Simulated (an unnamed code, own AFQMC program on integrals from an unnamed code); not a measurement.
# Ge₂H₂ (triplet): AFQMC on the coupled-cluster ladder at angle Ge2–Ge1–H3 = 87.3°, cc-pVDZ, part 2 of 2

unnamed code, Gaussian basis, and an in-house AFQMC program on its integrals; all values are calculated; cc-pVDZ, frozen cores.

## (8) CCSD(T) on UHF

The input, in.yaml:

```yaml
crystal:
  periodic: [false, false, false]
  atoms:
    - {symbol: Ge, position_ang: [0.000000, -0.233743, 1.183537]}
    - {symbol: Ge, position_ang: [0.000000, 0.231980, -1.177636]}
    - {symbol: H, position_ang: [0.000000, 1.330195, 1.416095]}
    - {symbol: H, position_ang: [0.000000, -1.203103, -1.841357]}
basis:
  gaussian: {orbitals: cc-pVDZ}
magnetization: {spin_polarized: true, initial_magnetization: 2}
correlation: {method: ccsd_t, electrons: outside_noble_gas, hamiltonian_folder: ham}
```

Run with:

```sh
$ dft run in.yaml --threads 1 --pin off --events-out ev --progress --plain --max-ram 1382MiB
```

Log:

```text
Functional definition: HF
  name "HF"
  cite "Fock, Z. Phys. 61, 126 (1930) doi:10.1007/BF01340294"
  parent pbe
  exchange = exact_x
  correlation = 0
742 factors; integrals over basis functions are off by at most 1.2e-3 eV
mean field evaluation 1: about -112974.7118 eV, gradient 6.4e0 eV
mean field evaluation 2: about -112974.7155 eV, gradient 6.4e0 eV
mean field evaluation 4: about -112975.3412 eV, gradient 8.0e-1 eV
mean field evaluation 8: about -112975.3667 eV, gradient 6.3e-2 eV
mean field evaluation 16: about -112975.2366 eV, gradient 2.3e0 eV
mean field evaluation 32: about -112975.3667 eV, gradient 1.6e-4 eV
mean field evaluation 64: about -112973.2879 eV, gradient 1.3e-1 eV
mean field evaluation 96: about -112972.7385 eV, gradient 2.5e0 eV
mean field evaluation 128: about -112972.4913 eV, gradient 1.2e0 eV
mean field evaluation 160: about -112972.3688 eV, gradient 3.8e-2 eV
mean field -112975.36667608 eV, -4151.7681478920 hartree, gradient 2.2e-6 eV, S^2 2.039606; 9 other end points of the search recorded, 0 dependent functions left out
determinant -112975.36667608 eV, -4151.7681478920 hartree, with singles and doubles -112980.33185169 eV, -4151.9506147301 hartree
determinant -112973.43304926 eV, -4151.6970884171 hartree, with singles and doubles -112978.12281815 eV, -4151.8694342450 hartree
determinant -112973.28896993 eV, -4151.6917935995 hartree, with singles and doubles -112978.27973013 eV, -4151.8752006540 hartree
determinant -112972.51197001 eV, -4151.6632393791 hartree, with singles and doubles -112977.87813700 eV, -4151.8604423785 hartree
determinant -112972.37393943 eV, -4151.6581668488 hartree, with singles and doubles -112977.56320629 eV, -4151.8488688885 hartree
28 core orbitals not correlated: weight in the atoms' cores, before any rotation towards them, 1.000 or more for the frozen orbitals, at most 0.000 for the correlated occupied ones
reference -112975.36667608 eV, -4151.7681478920 hartree; 6, 4 occupied and 30, 32 virtual orbitals, 742 factors
second order -3.95333094 eV of doubles, -0.00000000 eV of singles
cycle   1  -4.96526520 eV  change   -9.0e-5 eV  update   2.3e-3
cycle   2  -4.96601148 eV  change   -7.5e-4 eV  update   1.8e-3
cycle   3  -4.96586376 eV  change    1.5e-4 eV  update   7.2e-4
cycle   4  -4.96590169 eV  change   -3.8e-5 eV  update   3.8e-4
cycle   5  -4.96636826 eV  change   -4.7e-4 eV  update   1.3e-4
cycle   6  -4.96650907 eV  change   -1.4e-4 eV  update   5.1e-5
cycle   7  -4.96651622 eV  change   -7.1e-6 eV  update   2.9e-5
cycle   8  -4.96648604 eV  change    3.0e-5 eV  update   1.6e-5
cycle   9  -4.96648063 eV  change    5.4e-6 eV  update   6.3e-6
perturbative correction -0.18802422 eV, -0.0069097626 hartree
Total energy: -112980.52118093 eV, -4151.9575724514 hartree
```

Run time: 11 s. Hardware: 1 thread of Arm Neoverse V2, shared host.

From the report: ⟨S²⟩ of the determinant 2.040 (pure triplet: 2.00); correlation -5.1545 eV; T1 0.028; largest double amplitude 0.12.

This run also writes the integrals to the folder ham.

## (9) CCSDT(Q) on UHF

Changes to in.yaml since step 8:

```diff
@@ -10,2 +10,2 @@
 magnetization: {spin_polarized: true, initial_magnetization: 2}
-correlation: {method: ccsd_t, electrons: outside_noble_gas, hamiltonian_folder: ham}
+correlation: {method: ccsdt_q, electrons: outside_noble_gas}
```

The command is unchanged.

Log:

```text
Functional definition: HF
  name "HF"
  cite "Fock, Z. Phys. 61, 126 (1930) doi:10.1007/BF01340294"
  parent pbe
  exchange = exact_x
  correlation = 0
1294 factors; integrals over basis functions are off by at most 1.5e-7 eV
mean field evaluation 1: about -112974.6910 eV, gradient 6.4e0 eV
mean field evaluation 2: about -112974.7152 eV, gradient 6.4e0 eV
mean field evaluation 4: about -112975.3404 eV, gradient 8.0e-1 eV
mean field evaluation 8: about -112975.3666 eV, gradient 7.7e-2 eV
mean field evaluation 16: about -112974.6907 eV, gradient 6.4e0 eV
mean field evaluation 32: about -112975.3668 eV, gradient 5.0e-3 eV
mean field evaluation 64: about -112971.5513 eV, gradient 6.5e0 eV
mean field evaluation 96: about -112973.4178 eV, gradient 2.9e-1 eV
mean field evaluation 128: about -112972.5121 eV, gradient 6.8e-4 eV
mean field evaluation 160: about -112973.2044 eV, gradient 1.7e0 eV
mean field -112975.36680535 eV, -4151.7681526427 hartree, gradient 2.6e-6 eV, S^2 2.039606; 9 other end points of the search recorded, 0 dependent functions left out
determinant -112975.36680535 eV, -4151.7681526427 hartree, with singles and doubles -112980.33198223 eV, -4151.9506195274 hartree
determinant -112973.43318313 eV, -4151.6970933367 hartree, with singles and doubles -112978.12294635 eV, -4151.8694389563 hartree
determinant -112973.28911151 eV, -4151.6917988025 hartree, with singles and doubles -112978.27986976 eV, -4151.8752057853 hartree
determinant -112972.51210061 eV, -4151.6632441785 hartree, with singles and doubles -112977.87831172 eV, -4151.8604487992 hartree
determinant -112972.37408230 eV, -4151.6581720989 hartree, with singles and doubles -112977.56334814 eV, -4151.8488741011 hartree
28 core orbitals not correlated: weight in the atoms' cores, before any rotation towards them, 1.000 or more for the frozen orbitals, at most 0.000 for the correlated occupied ones
reference -112975.36680535 eV, -4151.7681526427 hartree; 6, 4 occupied and 30, 32 virtual orbitals, 1294 factors
second order -3.95335469 eV of doubles, -0.00000000 eV of singles
cycle   1  -4.63487751 eV  change   -6.8e-1 eV  update   9.2e-2
cycle   2  -5.07549737 eV  change   -4.4e-1 eV  update   4.6e-2
cycle   3  -5.18514079 eV  change   -1.1e-1 eV  update   2.5e-2
cycle   4  -5.18716091 eV  change   -2.0e-3 eV  update   1.3e-2
cycle   5  -5.19738360 eV  change   -1.0e-2 eV  update   7.4e-3
cycle   6  -5.19776481 eV  change   -3.8e-4 eV  update   4.6e-3
cycle   7  -5.19839098 eV  change   -6.3e-4 eV  update   2.1e-3
cycle   8  -5.20039682 eV  change   -2.0e-3 eV  update   1.1e-3
cycle   9  -5.19997027 eV  change    4.3e-4 eV  update   5.4e-4
cycle  10  -5.19953265 eV  change    4.4e-4 eV  update   2.4e-4
cycle  11  -5.19965314 eV  change   -1.2e-4 eV  update   1.2e-4
cycle  12  -5.19973788 eV  change   -8.5e-5 eV  update   7.0e-5
cycle  13  -5.19978590 eV  change   -4.8e-5 eV  update   3.4e-5
cycle  14  -5.19976906 eV  change    1.7e-5 eV  update   1.9e-5
cycle  15  -5.19974718 eV  change    2.2e-5 eV  update   9.9e-6
cycle  16  -5.19975010 eV  change   -2.9e-6 eV  update   4.7e-6
cycle  17  -5.19975461 eV  change   -4.5e-6 eV  update   2.6e-6
cycle  18  -5.19975647 eV  change   -1.9e-6 eV  update   1.2e-6
cycle  19  -5.19975733 eV  change   -8.7e-7 eV  update   6.2e-7
perturbative correction -0.01260690 eV, -0.0004632951 hartree
Total energy: -112980.57916959 eV, -4151.9597034953 hartree
```

It took 25 s on 1 thread of Arm Neoverse V2, shared host; peak memory 0.32 GiB.

From the report: ⟨S²⟩ of the determinant 2.040 (pure triplet: 2.00); correlation -5.2124 eV; T1 0.032; largest double amplitude 0.15.

## (10) Phaseless AFQMC, CISD trial on UHF

It reads the integrals that the CCSD(T) run on this determinant wrote.

Run with:

```sh
$ afqmc ham --method phaseless --trial cisd --walkers 60 --populations 1 --least-time 40 --time-step 0.005 --steps-per-block 50 --equilibration-blocks 28 --max-blocks 300 --target-error 0.00038 --factor-cut 1e-05 --start spin_pure --seed 8030 --release-times 0.24,0.51,0.99,1.62,2.4 --release-step 0.03 --release-every 4 --taylor-order 6
```

Log:

```text
orbitals 36  electrons 6 4  factors 295 of 742
reference energy -4151.76814789 Eh
CCSD correlation -0.18251489 Eh in 15 cycles, weight of the determinant in the CISD state 0.8525
energy of the start -4151.949352 Eh
 block  time / (1/Eh)  mean weight  energy / Eh
     1     0.250  1.0018  -4151.947260
     2     0.500  0.9995  -4151.947852
     3     0.750  0.9983  -4151.949971
     4     1.000  1.0002  -4151.951080
     5     1.250  0.9994  -4151.954277
     6     1.500  0.9998  -4151.956362
     7     1.750  0.9999  -4151.955077
     8     2.000  0.9990  -4151.957946
     9     2.250  1.0008  -4151.960705
    10     2.500  1.0011  -4151.961492
    17     4.250  0.9989  -4151.955265
    25     6.250  0.9994  -4151.952747
    33     8.250  1.0016  -4151.954686
    41    10.250  1.0011  -4151.959894
    49    12.250  0.9983  -4151.957312
    57    14.250  0.9991  -4151.957749
    65    16.250  0.9981  -4151.958965
    73    18.250  1.0004  -4151.956122
    81    20.250  0.9994  -4151.957217
    89    22.250  1.0004  -4151.960523
    97    24.250  0.9996  -4151.956116
   105    26.250  0.9994  -4151.959606
   113    28.250  1.0010  -4151.956342
   121    30.250  0.9998  -4151.952502
   129    32.250  1.0001  -4151.953502
   137    34.250  0.9988  -4151.962284
   145    36.250  1.0019  -4151.961962
   153    38.250  0.9979  -4151.961710
   161    40.250  0.9985  -4151.960134
   169    42.250  0.9987  -4151.963891
   177    44.250  1.0007  -4151.956397
   185    46.250  0.9994  -4151.955990
   193    48.250  0.9992  -4151.957896
   201    50.250  1.0007  -4151.957512
   209    52.250  1.0000  -4151.957877
   217    54.250  0.9989  -4151.953206
   225    56.250  1.0009  -4151.959594
   233    58.250  1.0011  -4151.954577
   241    60.250  1.0005  -4151.958524
   249    62.250  1.0005  -4151.953992
   257    64.250  0.9994  -4151.960055
   265    66.250  1.0005  -4151.956534
   273    68.250  1.0001  -4151.959763
   281    70.250  1.0009  -4151.958701
   289    72.250  1.0003  -4151.960450
   297    74.250  0.9995  -4151.959169
   305    76.250  0.9987  -4151.960380
   313    78.250  0.9989  -4151.962779
   321    80.250  1.0022  -4151.958697
blocks merged  error / Eh  count
     1  0.000201  300
     2  0.000254  150
     4  0.000319  75
     8  0.000400  37
    16  0.000455  18
    32  0.000615  9
released: time / (1/Eh)  energy / Eh  error  mean overlap
  0.24  -4151.958817  0.000549  0.9967
  0.51  -4151.958896  0.000431  1.0039
  0.99  -4151.959347  0.000448  0.9888
  1.62  -4151.959438  0.000417  0.9821
  2.40  -4151.958905  0.000412  1.0017
energy -4151.958686 +/- 0.000455 Eh
```

Hardware: 1 thread of Arm Neoverse V2, shared host.

Energy -112980.5515 ± 0.0124 eV. Caveats: constraint bias not in the error. The error still grows with block length (0.0109 to 0.0167 eV), so the bar may be too small.

## (11) AFQMC on the ladder

On the UHF determinant, counted from CCSDT(Q) (a yardstick, not exact):

```csv
level,energy (eV),from CCSDT(Q) (kJ/mol),statistical error (kJ/mol)
HF,-112975.3667,+502.9,
MP2,-112979.3200,+121.5,
CCSD,-112980.3332,+23.7,
CCSD(T),-112980.5212,+5.6,
CCSDT(Q),-112980.5792,0.0,
"Phaseless AFQMC, CISD trial, step 0.005, 60 walkers",-112980.5515,+2.7,1.2
```

The functionals' totals stand on their own zeros and serve differences with other points: PBE -113048.075 eV; r2SCAN -113064.541 eV; PBE0 -113050.916 eV; B3LYP -113067.843 eV; wB97M-V -113058.661 eV; B2PLYP -113042.306 eV.

## (12) Summary of results

What follows sums up all 2 parts.

| quantity | value |
| --- | --- |
| CCSD(T) on UHF from CCSDT(Q) | +5.6 kJ/mol |
| Phaseless AFQMC, CISD trial on UHF from CCSDT(Q) | +2.7 ± 1.2 kJ/mol |

In words: On UHF the phaseless walk with the CISD trial lies +2.7 kJ/mol from CCSDT(Q), within three error bars. Error bars are statistical and leave out the constraint, the time step and what remains of the start.
